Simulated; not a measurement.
# Ta5As4: convergence and cost

This session on Ta5As4 sets out to make a base run at the listed cell, then relax the cell with several choices of functional.

Method: DFT PBE, scalar-relativistic, plane waves, PAW for the base; runs at other levels say so in their headings and inputs.

1 further run of the same task is left out (it didn't finish). Runs told in other sessions of the task aren't counted.

## 1. The starting structure

It takes space group I4/m (No. 87, tetragonal). Conventional cell: a = 9.797 Å, b = 9.797 Å, c = 3.430 Å, α = 90.00°, β = 90.00°, γ = 90.00°. Around Ta (site symmetry 4/m) lie 4 As at 2.83 Å and 8 Ta at 2.87 Å. Ta (site symmetry m) has 5 As at 2.61 to 2.67 Å and 2 Ta at 2.87 Å in its first shell of neighbours. As (site symmetry m) is surrounded by 6 Ta at 2.61 to 2.83 Å.

Coordinates:

```
CELL_PARAMETERS angstrom
-4.89875 4.89875 1.71480
4.89875 -4.89875 1.71480
4.89875 4.89875 -1.71480
ATOMIC_POSITIONS crystal
Ta 0.00000 0.00000 0.00000
Ta 0.63180 0.30500 0.93680
Ta 0.69500 0.63180 0.32680
Ta 0.36820 0.69500 0.06320
Ta 0.30500 0.36820 0.67320
As 0.71600 0.05180 0.76780
As 0.94820 0.71600 0.66420
As 0.28400 0.94820 0.23220
As 0.05180 0.28400 0.33580
```

The structure comes from the Crystallography Open Database; it is used as listed.

## 2. Quick check of gap, pressure and forces

input.yaml

```yaml
crystal:
  lattice:
    - [-4.89875, 4.89875, 1.7148]
    - [4.89875, -4.89875, 1.7148]
    - [4.89875, 4.89875, -1.7148]
  atoms:
    - { symbol: Ta, position: [0.0, 0.0, 0.0] }
    - { symbol: Ta, position: [0.6318, 0.305, 0.9368] }
    - { symbol: Ta, position: [0.695, 0.6318, 0.3268] }
    - { symbol: Ta, position: [0.3682, 0.695, 0.0632] }
    - { symbol: Ta, position: [0.305, 0.3682, 0.6732] }
    - { symbol: As, position: [0.716, 0.0518, 0.7678] }
    - { symbol: As, position: [0.9482, 0.716, 0.6642] }
    - { symbol: As, position: [0.284, 0.9482, 0.2322] }
    - { symbol: As, position: [0.0518, 0.284, 0.3358] }
basis:
  ecutwfc: 420
kpoints:
  mp_grid: { grid: [6, 6, 6] }
hamiltonian:
  xc: pbe
scf:
  occupations: { method: gaussian, width: 0.1 }
output:
  forces: true
  stress: true
  eigenvalues: true
```

Started as:

```sh
dft run input.yaml --threads 2 --pin off --max-ram 5120MiB --backend cpu --events-out ev --progress --plain --runs-dir out
```

The log of the run:

```text
[... 32 lines left out ...]
SCF 1 converged in 6 iterations: F = -69090.418874 eV  dr2 = 3.12e-8
SCF converged after 6 iterations
Free energy (F): -69090.418874 eV
Harris-Foulkes:  -69090.418874 eV  (|F-HF|=1.94e-8)
Internal energy: -69090.397450 eV  (E = F + TS)
E sigma→0 (E₀):  -69090.408162 eV
Entropy (-TS):   -0.021424 eV (-2.380 meV/atom)
Fermi energy:    15.994014 eV
--- Per-component energies (eV) ---
  E_band       = -1319.047638
  E_kinetic    = 2255.661261
  E_local      = -9623.151473  (includes V_loc(G=0)·N_el)
  E_nonlocal   = -2606.834640
  E_hartree    = 4822.475968
  E_xc         = -1415.807806
  E_vxc        = -1346.445735  (∫ρ·V_xc dr)
  E_paw        = -49327.912135  (= ΣΔE_a)
  E_vpaw       = 356.774383  (= ΣTr[D̂ρ^β])
  E_aug_tail   = 0.000785  (compensation charges beyond the density's cutoff)
  E_ewald      = -13194.829410
  E_smearing   = -0.021424  (= −TS)
  E_closure    = 0.000000  (closes the sum)
  Σ components = -69090.418874   (vs F -69090.418874, Δ=0.00e0)
--- Forces (eV/Å), atoms counted from 1 ---
  atom   1  Ta     0.00000000     0.00000000     0.00000000
  atom   2  Ta     0.06785434     0.02065229     0.00000000
  atom   3  Ta     0.02065229    -0.06785434     0.00000000
  atom   4  Ta    -0.06785434    -0.02065229     0.00000000
  atom   5  Ta    -0.02065229     0.06785434     0.00000000
  atom   6  As    -0.02658460    -0.25433489     0.00000000
  atom   7  As    -0.25433489     0.02658460     0.00000000
  atom   8  As     0.02658460     0.25433489     0.00000000
  atom   9  As     0.25433489    -0.02658460    -0.00000000
  max |Σ_I F_I| component: 5.55e-17 eV/Å
--- Stress (GPa, compression-positive) ---
        4.807968      -0.000001       0.000000
        0.000001       4.807968       0.000000
        0.000000       0.000000       3.217394
  P = ⅓ Tr σ = 4.2778 GPa (42.778 kbar)
--- Band table (eV; the first three rows and the last of 36) ---
  k-point 0: bands = ["-51.7641", "-51.7495", "-51.7342", "-51.7342", "-51.3252", "-19.4392", "-19.4348", "-19.4343", "-19.4343", "-19.4340", "-19.4336", "-19.4336", "-19.4306", "-19.4166", "-19.4113", "-19.4071", "-19.4071", "-19.4046", "-19.4046", "-19.4028", "-19.4006", "-19.4000", "-19.3910", "-19.3879", "-19.3879", "-18.5024", "-18.4967", "-18.4967", "-18.4133", "-18.2857", "-18.2843", "-18.2843", "-18.2764", "-18.2764", "-18.2673", "-18.2114", "-18.1763", "-17.7075", "-17.7075", "-17.6449", "2.8992", "4.5123", "4.5123", "5.1753", "9.1532", "9.9545", "10.6272", "10.6272", "12.2296", "13.2258", "13.2600", "13.4114", "13.4114", "13.8267", "13.8379", "13.8379", "14.8534", "14.8534", "14.8931", "15.3211", "15.5350", "15.5350", "15.5898", "16.5993", "17.3400", "17.4139", "18.1874", "18.8763", "18.8763", "19.1256", "19.1291", "19.1291", "19.2360", "19.4638", "19.6857"]
  k-point 1: bands = ["-51.7632", "-51.7503", "-51.7343", "-51.7342", "-51.3252", "-19.4398", "-19.4351", "-19.4350", "-19.4345", "-19.4344", "-19.4340", "-19.4328", "-19.4305", "-19.4161", "-19.4116", "-19.4069", "-19.4068", "-19.4065", "-19.4055", "-19.4005", "-19.4003", "-19.3989", "-19.3917", "-19.3879", "-19.3877", "-18.5343", "-18.4972", "-18.4764", "-18.4033", "-18.3160", "-18.3058", "-18.2843", "-18.2771", "-18.2610", "-18.2507", "-18.1779", "-18.1704", "-17.7227", "-17.7075", "-17.6465", "2.9792", "4.3535", "4.5561", "5.1440", "9.2655", "9.9548", "10.5143", "10.8743", "12.1900", "12.9764", "13.2369", "13.3588", "13.6451", "13.7781", "13.8561", "13.9137", "14.4601", "14.7361", "15.1094", "15.3241", "15.6065", "15.6124", "15.8265", "16.6871", "17.3263", "17.3291", "17.8771", "18.2333", "18.6744", "18.8149", "19.0196", "19.1505", "19.4256", "19.4899", "19.8181"]
  k-point 2: bands = ["-51.7610", "-51.7525", "-51.7344", "-51.7342", "-51.3251", "-19.4409", "-19.4360", "-19.4356", "-19.4347", "-19.4347", "-19.4346", "-19.4322", "-19.4304", "-19.4148", "-19.4124", "-19.4081", "-19.4067", "-19.4064", "-19.4063", "-19.3994", "-19.3982", "-19.3972", "-19.3931", "-19.3878", "-19.3873", "-18.5658", "-18.4978", "-18.4594", "-18.3897", "-18.3378", "-18.3375", "-18.2845", "-18.2780", "-18.2565", "-18.2205", "-18.1835", "-18.1045", "-17.7584", "-17.7075", "-17.6496", "3.2072", "3.9912", "4.6787", "5.0287", "9.5114", "10.0351", "10.2725", "11.3906", "12.1924", "12.6070", "13.0982", "13.2976", "13.6247", "13.6286", "13.8477", "14.0637", "14.4289", "14.6325", "15.1900", "15.2406", "15.8399", "15.8846", "16.0033", "16.9704", "17.1006", "17.2936", "17.3888", "17.4698", "18.3447", "18.7103", "19.0411", "19.2335", "19.2622", "19.5593", "19.7895"]
  k-point 35: bands = ["-51.7542", "-51.7542", "-51.7443", "-51.7295", "-51.3249", "-19.4425", "-19.4425", "-19.4363", "-19.4352", "-19.4342", "-19.4328", "-19.4328", "-19.4300", "-19.4130", "-19.4130", "-19.4125", "-19.4093", "-19.4003", "-19.4003", "-19.3993", "-19.3979", "-19.3979", "-19.3930", "-19.3894", "-19.3863", "-18.5623", "-18.5623", "-18.4738", "-18.3763", "-18.3516", "-18.3329", "-18.3329", "-18.2589", "-18.1917", "-18.1917", "-18.1430", "-18.0358", "-17.7803", "-17.7803", "-17.6577", "4.0182", "4.0182", "4.1666", "4.3339", "9.9450", "10.4343", "11.2306", "11.3695", "11.3695", "12.4518", "13.0155", "13.0155", "13.5839", "13.6434", "13.6695", "13.6695", "14.5203", "15.0680", "15.0680", "15.6764", "15.7432", "15.9333", "16.4089", "16.4089", "17.1621", "17.3320", "17.3320", "17.4560", "17.5422", "17.7565", "18.6591", "18.8066", "18.8066", "18.9340", "20.1197"]
```

Run time: 26 s. Hardware: 2 threads of Intel Xeon at 2.50GHz (Skylake/Cascade Lake), shared host; peak memory 0.68 GiB.

The probe gives pressure 4.3 GPa, largest force 0.26 eV/Å, gap on this mesh none (metal). By this gap the next run takes a mesh of 12×12×12.

## 3. Base run on a denser mesh

input.yaml: that of step 2 with these lines changed.

```diff
@@ -18,3 +18,3 @@
 kpoints:
-  mp_grid: { grid: [6, 6, 6] }
+  mp_grid: { grid: [12, 12, 12] }
 hamiltonian:
@@ -27 +27,2 @@
   eigenvalues: true
+  populations: true
```

Started as:

```sh
dft run input.yaml --threads 2 --pin off --max-ram 5120MiB --backend cpu --events-out ev --progress --plain --runs-dir out
```

The log of the run:

```text
Warning: RAYON_NUM_THREADS=2 ignored (pool sized by the plan → 2); use --threads N
basis.fft_grid_basis auto: the FFT boxes are laid along the combinations [[1, 1, 0], [0, 1, 0], [0, 0, 1]] of the cell's own vectors, 3.430, 7.137 and 7.137 Å long. The dense box has 24×48×48 points. Along the cell's own vectors, as sized, it would have 48×48×48, 2.00 times as many. Of the 8 symmetry operations that the crystal satisfies within crystal.symmetry.tolerance (time reversal apart; of a slab, those that keep its plane) the dense box along the cell's own vectors carries 8, and the one as laid loses 6 of those. basis.fft_grid_basis: typed keeps the cell's own vectors: state it where this run's energies or levels are differenced outside the engine with another run's, or held beside a run that keeps those vectors.
Engine: dft, x86_64-unknown-linux-gnu
Pseudopotentials: kind: paw
Pseudopotential: Ta, paw, valence charge 13, recommended cutoff 420 eV (normal), Ta.paw
Pseudopotential: As, paw, valence charge 15, recommended cutoff 420 eV (normal), As.paw
Functional definition: PBE
  parameter kappa = 0.804
  parameter beta = 0.06672455060314922
  exchange = pbe_x(kappa = kappa, mu = beta*pi^2/3)
  correlation = pbe_c(beta = beta)
Crystal: 9 atoms, lattice volume = 164.605 Å³
Basis set: ecut = 420 eV, 3217 PW (Γ), FFT grids on a1+a2, a2, a3, exchange–correlation on 48×96×96 points (8 copies of the dense FFT grid, shifted against one another)
Bands: 75, of which v1, the nominal top of the filled ones, is band 63 counted from 1 (62 counted from 0)
Symmetry: 8 space group operations
Space group: I4/m (ITA 87), of the structure as read, at distance tolerance 5.5e-5 Å
k-points: 242 of 1728
Non-local potential: Ta, projectors of the file, l = 0: 3, l = 1: 2, l = 2: 2, l = 3: 1
Non-local potential: As, projectors of the file, l = 0: 2, l = 1: 2, l = 2: 3, l = 3: 1
PAW form: soft (Blöchl's): semilocal exchange-correlation on the pseudo side does not see the compensation charge
PAW one-centre angular grid: Ta, 590 points (default); XC on 64 Gauss nodes
PAW one-centre angular grid: As, 590 points (default); XC on 64 Gauss nodes
Initial density: superposition of atomic densities (neutral atoms: chi_scale 0, normalization atom), corrected by the library's trained network
Initial wavefunctions: pseudopotential atomic-orbital guess
Functional: x = pbe(κ = 0.804, μ = 0.2195149727645171), c = pbe(β = 0.06672455060314922)
SCF iter   1: F=—  HF=-69090.449979 eV  |F-HF|=—  |Δ(HF+E_count)|=         —  Δρ=2.60e-3  dr2=6.09e-3  ethr=1.77e-3  ⟨swp⟩=5.9  Hψ=66549  notcnv=0  defer=2
preconditioner: auto → LDOS  [metal: Δε(μ)=0.006 eV  Ē_g=6.925 eV  σ=0.100 eV  W_gap=0.04  n_scr=48 (ndim 8)  ℏωp=19.4 eV  f_vac=0.026  D(μ)=2.87/eV (n_scr^D=8)  β→1.0]
SCF iter   2: F=—  HF=-69090.452711 eV  |F-HF|=—  |Δ(HF+E_count)|=   2.73e-3  Δρ=7.20e-4  dr2=2.73e-3  ethr=4.87e-6  ⟨swp⟩=2.0  Hψ=36212  notcnv=0  defer=2
SCF iter   3: F=—  HF=-69090.452322 eV  |F-HF|=—  |Δ(HF+E_count)|=   3.90e-4  Δρ=3.45e-4  dr2=8.71e-4  ethr=2.19e-6  ⟨swp⟩=3.0  Hψ=32299  notcnv=0  defer=2
SCF iter   4: F=—  HF=-69090.452210 eV  |F-HF|=—  |Δ(HF+E_count)|=   1.12e-4  Δρ=1.32e-4  dr2=7.03e-5  ethr=6.97e-7  ⟨swp⟩=2.0  Hψ=20532  notcnv=0  defer=2
SCF iter   5: F=—  HF=-69090.452259 eV  |F-HF|=—  |Δ(HF+E_count)|=   4.95e-5  Δρ=2.92e-5  dr2=4.55e-6  ethr=5.62e-8  ⟨swp⟩=3.0  Hψ=30616  notcnv=0  defer=2
SCF iter   6: F=-69090.452258 eV  HF=-69090.452258 eV  |F-HF|=5.60e-8  |Δ(HF+E_count)|=   6.20e-7  Δρ=5.33e-6  dr2=8.08e-8  ethr=8.00e-11  ⟨swp⟩=9.0  Hψ=87816  notcnv=0
SCF 1 converged in 6 iterations: F = -69090.452258 eV  dr2 = 8.08e-8
SCF converged after 6 iterations
Free energy (F): -69090.452258 eV
Harris-Foulkes:  -69090.452258 eV  (|F-HF|=5.60e-8)
Internal energy: -69090.437939 eV  (E = F + TS)
E sigma→0 (E₀):  -69090.445099 eV
Entropy (-TS):   -0.014320 eV (-1.591 meV/atom)
Fermi energy:    16.036289 eV
--- Per-component energies (eV) ---
  E_band       = -1318.971589
  E_kinetic    = 2255.622809
  E_local      = -9623.271644  (includes V_loc(G=0)·N_el)
  E_nonlocal   = -2606.836764
  E_hartree    = 4822.578496
  E_xc         = -1415.823452
  E_vxc        = -1346.465548  (∫ρ·V_xc dr)
  E_paw        = -49327.878758  (= ΣΔE_a)
  E_vpaw       = 356.825895  (= ΣTr[D̂ρ^β])
  E_aug_tail   = 0.000785  (compensation charges beyond the density's cutoff)
  E_ewald      = -13194.829410
  E_smearing   = -0.014320  (= −TS)
  E_closure    = 0.000000  (closes the sum)
  Σ components = -69090.452258   (vs F -69090.452258, Δ=0.00e0)
--- Forces (eV/Å), atoms counted from 1 ---
  atom   1  Ta     0.00000000    -0.00000000     0.00000000
  atom   2  Ta     0.10442978     0.01778733     0.00000000
  atom   3  Ta     0.01778733    -0.10442978    -0.00000000
  atom   4  Ta    -0.10442978    -0.01778733     0.00000000
  atom   5  Ta    -0.01778733     0.10442978    -0.00000000
  atom   6  As    -0.03900741    -0.25364074     0.00000000
  atom   7  As    -0.25364074     0.03900741     0.00000000
  atom   8  As     0.03900741     0.25364074     0.00000000
  atom   9  As     0.25364074    -0.03900741    -0.00000000
  max |Σ_I F_I| component: 7.81e-18 eV/Å
--- Stress (GPa, compression-positive) ---
        4.663035      -0.000000       0.000000
        0.000000       4.663035      -0.000000
        0.000000      -0.000000       3.485107
  P = ⅓ Tr σ = 4.2704 GPa (42.704 kbar)
--- Band table (eV; the first three rows and the last of 242) ---
  k-point 0: bands = ["-51.7659", "-51.7512", "-51.7359", "-51.7359", "-51.3297", "-19.4350", "-19.4303", "-19.4298", "-19.4298", "-19.4293", "-19.4286", "-19.4286", "-19.4256", "-19.4123", "-19.4069", "-19.4029", "-19.4029", "-19.3996", "-19.3996", "-19.3978", "-19.3957", "-19.3948", "-19.3860", "-19.3829", "-19.3829", "-18.5051", "-18.4996", "-18.4996", "-18.4155", "-18.2861", "-18.2840", "-18.2840", "-18.2793", "-18.2793", "-18.2698", "-18.2135", "-18.1760", "-17.7109", "-17.7109", "-17.6491", "2.9011", "4.5148", "4.5148", "5.1775", "9.1537", "9.9541", "10.6278", "10.6278", "12.2259", "13.2272", "13.2593", "13.4108", "13.4108", "13.8265", "13.8378", "13.8378", "14.8536", "14.8536", "14.8925", "15.3214", "15.5342", "15.5342", "15.5903", "16.5981", "17.3388", "17.4144", "18.1858", "18.8753", "18.8753", "19.1246", "19.1285", "19.1285", "19.2339", "19.4622", "19.6867"]
  k-point 1: bands = ["-51.7657", "-51.7515", "-51.7360", "-51.7359", "-51.3297", "-19.4351", "-19.4304", "-19.4298", "-19.4298", "-19.4297", "-19.4288", "-19.4283", "-19.4256", "-19.4122", "-19.4069", "-19.4028", "-19.4028", "-19.4004", "-19.3998", "-19.3969", "-19.3956", "-19.3944", "-19.3862", "-19.3829", "-19.3828", "-18.5189", "-18.4998", "-18.4893", "-18.4126", "-18.3015", "-18.2905", "-18.2840", "-18.2794", "-18.2678", "-18.2664", "-18.2009", "-18.1764", "-17.7148", "-17.7109", "-17.6495", "2.9213", "4.4724", "4.5259", "5.1706", "9.1839", "9.9487", "10.5982", "10.6963", "12.2136", "13.1522", "13.2293", "13.3926", "13.5063", "13.8225", "13.8505", "13.8583", "14.6663", "14.8094", "15.0111", "15.4240", "15.4302", "15.5533", "15.7019", "16.6176", "17.3369", "17.3895", "18.0969", "18.7073", "18.8045", "18.8556", "19.1325", "19.1531", "19.3246", "19.4967", "19.7667"]
  k-point 2: bands = ["-51.7650", "-51.7521", "-51.7360", "-51.7359", "-51.3296", "-19.4355", "-19.4306", "-19.4302", "-19.4300", "-19.4298", "-19.4291", "-19.4279", "-19.4255", "-19.4117", "-19.4072", "-19.4026", "-19.4025", "-19.4016", "-19.4004", "-19.3955", "-19.3953", "-19.3936", "-19.3868", "-19.3829", "-19.3826", "-18.5371", "-18.5000", "-18.4792", "-18.4057", "-18.3162", "-18.3085", "-18.2841", "-18.2797", "-18.2636", "-18.2507", "-18.1776", "-18.1727", "-17.7261", "-17.7109", "-17.6506", "2.9812", "4.3558", "4.5586", "5.1462", "9.2660", "9.9543", "10.5148", "10.8748", "12.1865", "12.9762", "13.2383", "13.3585", "13.6444", "13.7781", "13.8559", "13.9138", "14.4601", "14.7361", "15.1091", "15.3233", "15.6065", "15.6119", "15.8267", "16.6861", "17.3266", "17.3279", "17.8753", "18.2327", "18.6731", "18.8140", "19.0178", "19.1499", "19.4251", "19.4887", "19.8172"]
  k-point 241: bands = ["-51.7560", "-51.7560", "-51.7461", "-51.7313", "-51.3294", "-19.4383", "-19.4383", "-19.4315", "-19.4300", "-19.4296", "-19.4279", "-19.4279", "-19.4254", "-19.4086", "-19.4086", "-19.4077", "-19.4050", "-19.3951", "-19.3951", "-19.3949", "-19.3929", "-19.3929", "-19.3878", "-19.3844", "-19.3813", "-18.5650", "-18.5650", "-18.4766", "-18.3766", "-18.3544", "-18.3356", "-18.3356", "-18.2585", "-18.1914", "-18.1914", "-18.1451", "-18.0378", "-17.7839", "-17.7839", "-17.6620", "4.0203", "4.0203", "4.1686", "4.3365", "9.9431", "10.4345", "11.2306", "11.3703", "11.3703", "12.4493", "13.0164", "13.0164", "13.5850", "13.6447", "13.6698", "13.6698", "14.5195", "15.0668", "15.0668", "15.6754", "15.7429", "15.9362", "16.4071", "16.4071", "17.1613", "17.3307", "17.3307", "17.4543", "17.5416", "17.7548", "18.6579", "18.8053", "18.8053", "18.9326", "20.1182"]
--- Löwdin populations: 9 sites ---
  site symbol       q [e]
     0     Ta     12.7682
     1     Ta     12.7402
     2     Ta     12.7402
     3     Ta     12.7402
     4     Ta     12.7402
     5     As     15.1668
     6     As     15.1668
     7     As     15.1668
     8     As     15.1668
  spilling = 0.004830 (of n_electrons = 125.000000)
```

It took 3.3 min on 2 threads of Intel Xeon at 2.50GHz (Skylake/Cascade Lake), shared host; peak memory 1.9 GiB.

Per atom:

| atom | Löwdin electrons |
| --- | --- |
| Ta1 | 12.77 |
| Ta2 | 12.74 |
| Ta3 | 12.74 |
| Ta4 | 12.74 |
| Ta5 | 12.74 |
| As6 | 15.17 |
| As7 | 15.17 |
| As8 | 15.17 |
| As9 | 15.17 |

The Löwdin counts miss 0.60 of the 125 electrons, which the atomic orbitals do not span, so they are no charges.

Result: -7676.7161 eV/atom at zero smearing, pressure 4.27 GPa, largest force 0.257 eV/Å and no gap on the mesh.

(Continued in part 2 of 2.)
